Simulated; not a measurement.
# PbSe: band gap under strain, part 2 of 2

Plane waves, PAW.

### Step 5. +5.2 % strain along x alone: PBE

The symmetry is I4/mmm (No. 139, tetragonal); conventional cell a = 4.341 Å, c = 6.458 Å, 30.43 Å³ an atom. Near Pb stand 6 Se at 3.07–3.23 Å; near Se stand 6 Pb at 3.07–3.23 Å.

input.yaml

```yaml
crystal:
  lattice:
    - [0.0, 3.0696893648, 3.0696893648]
    - [3.2290062428, 0.0, 3.0696893648]
    - [3.2290062428, 3.0696893648, 0.0]
  atoms:
    - { symbol: Pb, position: [0.0, 0.0, 0.0] }
    - { symbol: Se, position: [0.5, 0.5, 0.5] }
kpoints:
  mp_grid: { grid: [8, 8, 8] }
  band_path:
    path:
      - [0.0, 0.0, 0.0]
      - [0.5, 0.0, 0.5]
      - [0.625, 0.25, 0.625]
      - [0.375, 0.375, 0.75]
      - [0.5, 0.5, 0.5]
      - [0.5, 0.25, 0.75]
      - [0.0, 0.0, 0.5]
    npoints: 1
hamiltonian:
  xc: pbe
scf:
  occupations: { method: fermi_dirac, width: 0.02 }
  n_extra_bands: 4
output:
  forces: true
  stress: true
  eigenvalues: true
```

On the command line:

```
$ dft run input.yaml --threads 4 --pin off --max-ram 5529MiB --backend cpu --events-out ev --progress --plain --runs-dir out
```

The log of the run:

```text
Warning: RAYON_NUM_THREADS=4 ignored (pool sized by the plan → 4); use --threads N
scf.n_extra_bands = 4 over 15 filled bands (N_el = 30.0): the run solves 19 bands
Engine: dft, aarch64-unknown-linux-gnu
Pseudopotentials: kind: paw
Pseudopotential: Pb, paw, valence charge 14, recommended cutoff 420 eV (normal), Pb.paw
Pseudopotential: Se, paw, valence charge 16, recommended cutoff 420 eV (normal), Se.paw
Functional definition: PBE
  parameter kappa = 0.804
  parameter beta = 0.06672455060314922
  exchange = pbe_x(kappa = kappa, mu = beta*pi^2/3)
  correlation = pbe_c(beta = beta)
Crystal: 2 atoms, lattice volume = 60.854 Å³
Basis set: ecut = 420 eV, 1203 PW (Γ), exchange–correlation on 60×60×60 points (8 copies of the dense FFT grid, shifted against one another)
Bands: 19, of which v1, the nominal top of the filled ones, is band 15 counted from 1 (14 counted from 0)
Symmetry: 16 space group operations
Space group: I4/mmm (ITA 139), of the structure as read, at distance tolerance 3.9e-5 Å
k-points: 59 of 512
Non-local potential: Pb, projectors of the file, l = 0: 2, l = 1: 2, l = 2: 2, l = 3: 2
Non-local potential: Se, projectors of the file, l = 0: 2, l = 1: 2, l = 2: 3, l = 3: 1
PAW form: soft (Blöchl's): semilocal exchange-correlation on the pseudo side does not see the compensation charge
PAW one-centre angular grid: Pb, 590 points (default); XC on 64 Gauss nodes
PAW one-centre angular grid: Se, 590 points (default); XC on 64 Gauss nodes
Initial density: superposition of atomic densities (neutral atoms: chi_scale 0, normalization atom), corrected by the library's trained network
Initial wavefunctions: pseudopotential atomic-orbital guess
Functional: x = pbe(κ = 0.804, μ = 0.2195149727645171), c = pbe(β = 0.06672455060314922)
SCF iter   1: F=—  HF=-17376.592957 eV  |F-HF|=—  |Δ(HF+E_count)|=         —  Δρ=6.93e-4  dr2=3.32e-4  ethr=1.77e-3  ⟨swp⟩=6.4  Hψ=5398  notcnv=0
preconditioner: auto → none  [insulator: Δε(μ)=0.416 eV  Ē_g=15.145 eV  σ=0.020 eV  W_gap=1.00  n_scr=14 (ndim 8)  ℏωp=21.3 eV  f_vac=0.027  D(μ)=0.00/eV (n_scr^D=0)  ε∞_Penn≈3.0]
SCF iter   2: F=—  HF=-17376.592273 eV  |F-HF|=—  |Δ(HF+E_count)|=   6.84e-4  Δρ=4.06e-4  dr2=5.88e-5  ethr=1.11e-6  ⟨swp⟩=2.3  Hψ=2649  notcnv=0
SCF iter   3: F=—  HF=-17376.592272 eV  |F-HF|=—  |Δ(HF+E_count)|=   8.94e-7  Δρ=1.92e-4  dr2=1.34e-5  ethr=1.96e-7  ⟨swp⟩=2.0  Hψ=2006  notcnv=0
SCF iter   4: F=—  HF=-17376.592287 eV  |F-HF|=—  |Δ(HF+E_count)|=   1.47e-5  Δρ=6.69e-5  dr2=3.86e-6  ethr=4.47e-8  ⟨swp⟩=2.0  Hψ=1711  notcnv=0
SCF iter   5: F=—  HF=-17376.592286 eV  |F-HF|=—  |Δ(HF+E_count)|=   1.12e-6  Δρ=2.26e-5  dr2=3.26e-7  ethr=1.29e-8  ⟨swp⟩=2.0  Hψ=1693  notcnv=0
SCF iter   6: F=-17376.592286 eV  HF=-17376.592286 eV  |F-HF|=1.42e-9  |Δ(HF+E_count)|=   9.06e-9  Δρ=3.13e-6  dr2=4.43e-9  ethr=3.33e-10  ⟨swp⟩=5.9  Hψ=5271  notcnv=0
SCF 1 converged in 6 iterations: F = -17376.592286 eV  dr2 = 4.43e-9
NSCF: frozen V_eff on 7 k-points
SCF converged after 6 iterations
Free energy (F): -17376.592286 eV
Harris-Foulkes:  -17376.592286 eV  (|F-HF|=1.42e-9)
Internal energy: -17376.592285 eV  (E = F + TS)
E sigma→0 (E₀):  -17376.592286 eV
Entropy (-TS):   -0.000000 eV (-0.000 meV/atom)
Fermi energy:    8.305067 eV
--- Per-component energies (eV) ---
  E_band       = -447.377895
  E_kinetic    = 404.718015
  E_local      = -3627.452897  (includes V_loc(G=0)·N_el)
  E_nonlocal   = -245.919809
  E_hartree    = 1681.915519
  E_xc         = -325.134316
  E_vxc        = -230.593979  (∫ρ·V_xc dr)
  E_paw        = -12314.652677  (= ΣΔE_a)
  E_vpaw       = -111.961861  (= ΣTr[D̂ρ^β])
  E_aug_tail   = -0.000568  (compensation charges beyond the density's cutoff)
  E_ewald      = -2950.065553
  E_smearing   = -0.000000  (= −TS)
  E_closure    = -0.000000  (closes the sum)
  Σ components = -17376.592286   (vs F -17376.592286, Δ=0.00e0)
--- Forces (eV/Å), atoms counted from 1 ---
  atom   1  Pb    -0.00000000     0.00000000    -0.00000000
  atom   2  Se     0.00000000    -0.00000000    -0.00000000
  max |Σ_I F_I| component: 1.42e-29 eV/Å
--- Stress (GPa, compression-positive) ---
       -3.209703       0.000000      -0.000000
        0.000000       1.220506      -0.000000
       -0.000000      -0.000000       1.220506
  P = ⅓ Tr σ = -0.2562 GPa (-2.562 kbar)
--- Band table (eV; the first three rows and the last of 59) ---
  k-point 0: bands = ["-38.8992", "-38.8969", "-38.8965", "-38.8953", "-38.8953", "-8.6800", "-8.6725", "-8.6725", "-8.6570", "-8.6462", "-5.0335", "1.7204", "6.3270", "6.3270", "6.7323", "11.9986", "13.0378", "13.0378", "14.5466"]
  k-point 1: bands = ["-38.8992", "-38.8969", "-38.8965", "-38.8953", "-38.8953", "-8.6808", "-8.6716", "-8.6703", "-8.6540", "-8.6485", "-4.9278", "1.3945", "6.3868", "6.5024", "6.7939", "11.3154", "12.1704", "12.3904", "14.5509"]
  k-point 2: bands = ["-38.8992", "-38.8968", "-38.8964", "-38.8953", "-38.8953", "-8.6846", "-8.6695", "-8.6680", "-8.6508", "-8.6451", "-4.6401", "0.6549", "6.5555", "6.6675", "7.1513", "10.1233", "10.9871", "11.2783", "14.7178"]
  k-point 58: bands = ["-38.8992", "-38.8968", "-38.8964", "-38.8953", "-38.8953", "-8.7320", "-8.6693", "-8.6656", "-8.6656", "-8.6118", "-3.7199", "0.3840", "4.1514", "4.1514", "7.2158", "9.8852", "13.1813", "13.1813", "15.5936"]
```

Wall time 1.4 s (4 threads of Arm Neoverse V1, shared host); peak memory 0.39 GiB.

Gap with PBE: 0.41 eV, direct (L).

Near the gap, in eV above the top of the last filled band v; c is the band after it:

```
point    v−1      v     c   c+1
    Γ  -1.77  -1.37  3.90  4.94
    X  -3.17  -2.66  3.88  4.77
    U  -2.48  -2.21  3.14  4.09
    K  -2.48  -2.21  3.14  4.09
    L  -1.21   0.00  0.41  1.71
    W  -3.95  -0.88  1.79  5.08
```

### Step 6. +5.2 % strain along x alone: r2SCAN

Edit input.yaml of step 5 so:

```diff
@@ -21,5 +21,5 @@
 hamiltonian:
-  xc: pbe
+  xc: r2scan
 scf:
-  occupations: { method: fermi_dirac, width: 0.02 }
+  occupations: { method: fixed }
   n_extra_bands: 4
```

On the command line:

```
$ dft run input.yaml --threads 4 --pin off --max-ram 5529MiB --backend cpu --events-out ev --progress --plain --runs-dir out
```

The log of the run, shortened:

```text
Warning: RAYON_NUM_THREADS=4 ignored (pool sized by the plan → 4); use --threads N
scf.n_extra_bands = 4 over 15 filled bands (N_el = 30.0): the run solves 19 bands
[...]
[... 4 set-up lines as earlier in the session ...]
[...]
Crystal: 2 atoms, lattice volume = 60.854 Å³
Basis set: ecut = 500 eV, 1515 PW (Γ), exchange–correlation on 128×144×144 points (64 copies of the dense FFT grid, shifted against one another)
Bands: 19, of which v1, the nominal top of the filled ones, is band 15 counted from 1 (14 counted from 0)
[... 2 set-up lines as earlier in the session ...]
k-points: 59 of 512
[...]
SCF iter   6: F=-17400.294179 eV  HF=-17400.294179 eV  |F-HF|=3.28e-8  |Δ(HF+E_count)|=   2.44e-7  Δρ=1.44e-5  dr2=6.04e-8  dr2_τ=2.16e-9  ethr=3.33e-10  ⟨swp⟩=7.2  Hψ=6080  notcnv=0
[...]
NSCF: frozen V_eff on 7 k-points
SCF converged after 6 iterations
Free energy (F): -17400.294179 eV
[...]
E sigma→0 (E₀):  -17400.294179 eV
Fermi energy:    7.939015 eV
[...]
--- Forces (eV/Å), atoms counted from 1 ---
  atom   1  Pb    -0.00000000    -0.00000000     0.00000000
  atom   2  Se     0.00000000    -0.00000000     0.00000000
[...]
--- Stress (GPa, compression-positive) ---
       -4.182209       0.000000      -0.000000
        0.000000       0.287164       0.000000
       -0.000000       0.000000       0.287164
  P = ⅓ Tr σ = -1.2026 GPa (-12.026 kbar)
--- Band table (eV; the first three rows and the last of 59) ---
  k-point 0: bands = ["-39.8538", "-39.8502", "-39.8501", "-39.8481", "-39.8481", "-9.5072", "-9.5028", "-9.5028", "-9.4856", "-9.4708", "-5.7210", "1.5117", "6.0279", "6.0279", "6.4450", "12.1396", "13.2162", "13.2162", "14.8302"]
[...]
```

Wall time 3.6 s (4 threads of Arm Neoverse V1, shared host); peak memory 0.58 GiB.

The r2SCAN gap is 0.70 eV, direct at L.

Stress along x, y, z: -4.18, 0.29, 0.29 GPa (compression positive).

### Step 7. +5.2 % strain along x alone: HSE06

Edit input.yaml of step 6 so:

```diff
@@ -9,3 +9,3 @@
 kpoints:
-  mp_grid: { grid: [8, 8, 8] }
+  mp_grid: { grid: [6, 6, 6] }
   band_path:
@@ -21,3 +21,3 @@
 hamiltonian:
-  xc: r2scan
+  xc: hse06
 scf:
```

On the command line:

```
$ dft run input.yaml --threads 4 --pin off --max-ram 5529MiB --backend cpu --events-out ev --progress --plain --runs-dir out
```

The log of the run, shortened:

```text
Warning: output.stress: scf.convergence.dr2_threshold = 1e-7 eV (the SCF's general default) is looser than the 2e-10 eV advised for a printed stress (1e-10 eV for each atom of the cell: 2). What an SCF threshold leaves in a stress goes as its square root, and in the free energy as the [...]
Warning: output.stress: scf.exx.energy_threshold = 1e-6 eV is looser than the 2e-8 eV advised for a stress under a hybrid functional (1e-8 eV for each atom of the cell: 2). Every SCF of the exchange loop can meet its threshold on dr2 while the loop round them stops early: no threshold on [...]
Warning: RAYON_NUM_THREADS=4 ignored (pool sized by the plan → 4); use --threads N
scf.n_extra_bands = 4 over 15 filled bands (N_el = 30.0): the run solves 19 bands
[...]
[... 4 set-up lines as earlier in the session ...]
[...]
davidson cushion auto → on  (no smearing: the cushion is to keep the highest requested band from converging to the state above it; pin scf.eigensolver.cushion to override)
[...]
hybrid outer 2: dexx = +3.793e-7 eV, tail = 1.41e-8 eV, Δε = 1.96e-3 eV (about 5.93e-5 eV left of the loop's levels)
NSCF: frozen V_eff on 7 k-points
hybrid SCF converged: 2 outer / 11 inner (+3 warm-up), last move |dexx| = 3.79e-7 eV, tail = 1.41e-8 eV
Stability not checked: this state was not tested for a lower state beside it, because the functional holds exact exchange (a hybrid, or Hartree-Fock), whose exchange loop this test does not read (fock_operator; see scf.lower_state_search)
Free energy (F): -17381.705386 eV
Frozen-core exchange: fock
[...]
E sigma→0 (E₀):  -17381.705386 eV
Fermi energy:    7.808971 eV
[...]
--- Forces (eV/Å), atoms counted from 1 ---
  atom   1  Pb    -0.00000000    -0.00000000    -0.00000000
  atom   2  Se    -0.00000000     0.00000000     0.00000000
[...]
--- Stress (GPa, compression-positive) ---
       -4.238128       0.000000      -0.000000
        0.000000       0.107164      -0.000000
       -0.000000      -0.000000       0.107164
  P = ⅓ Tr σ = -1.3413 GPa (-13.413 kbar)
--- Band table (eV; the first three rows and the last of 30) ---
  k-point 0: bands = ["-43.0706", "-43.0670", "-43.0668", "-43.0649", "-43.0649", "-10.7800", "-10.7620", "-10.7620", "-10.7472", "-10.7454", "-6.7047", "1.0846", "5.7331", "5.7331", "6.1813", "12.4439", "13.5291", "13.5291", "14.8854"]
[...]
```

Wall time 55 s (4 threads of Arm Neoverse V1, shared host); peak memory 2.1 GiB.

Gap with HSE06: 0.84 eV, direct (L).

### Step 8. Results

This closing draws on all 2 parts.

Least gap in eV (negative: overlap):

```
                      state   PBE  r2SCAN  HSE06
+5.5 % strain along z alone  0.41    0.70   0.84
+5.2 % strain along x alone  0.41    0.70   0.84
```

Where both were run, the HSE06 gap lies +0.43 eV from PBE's, each on its own k points. Spin-orbit coupling is left out of the table, though the cell holds Pb (Z = 82); in an element this heavy it can shift bands and gaps by tenths of an eV.
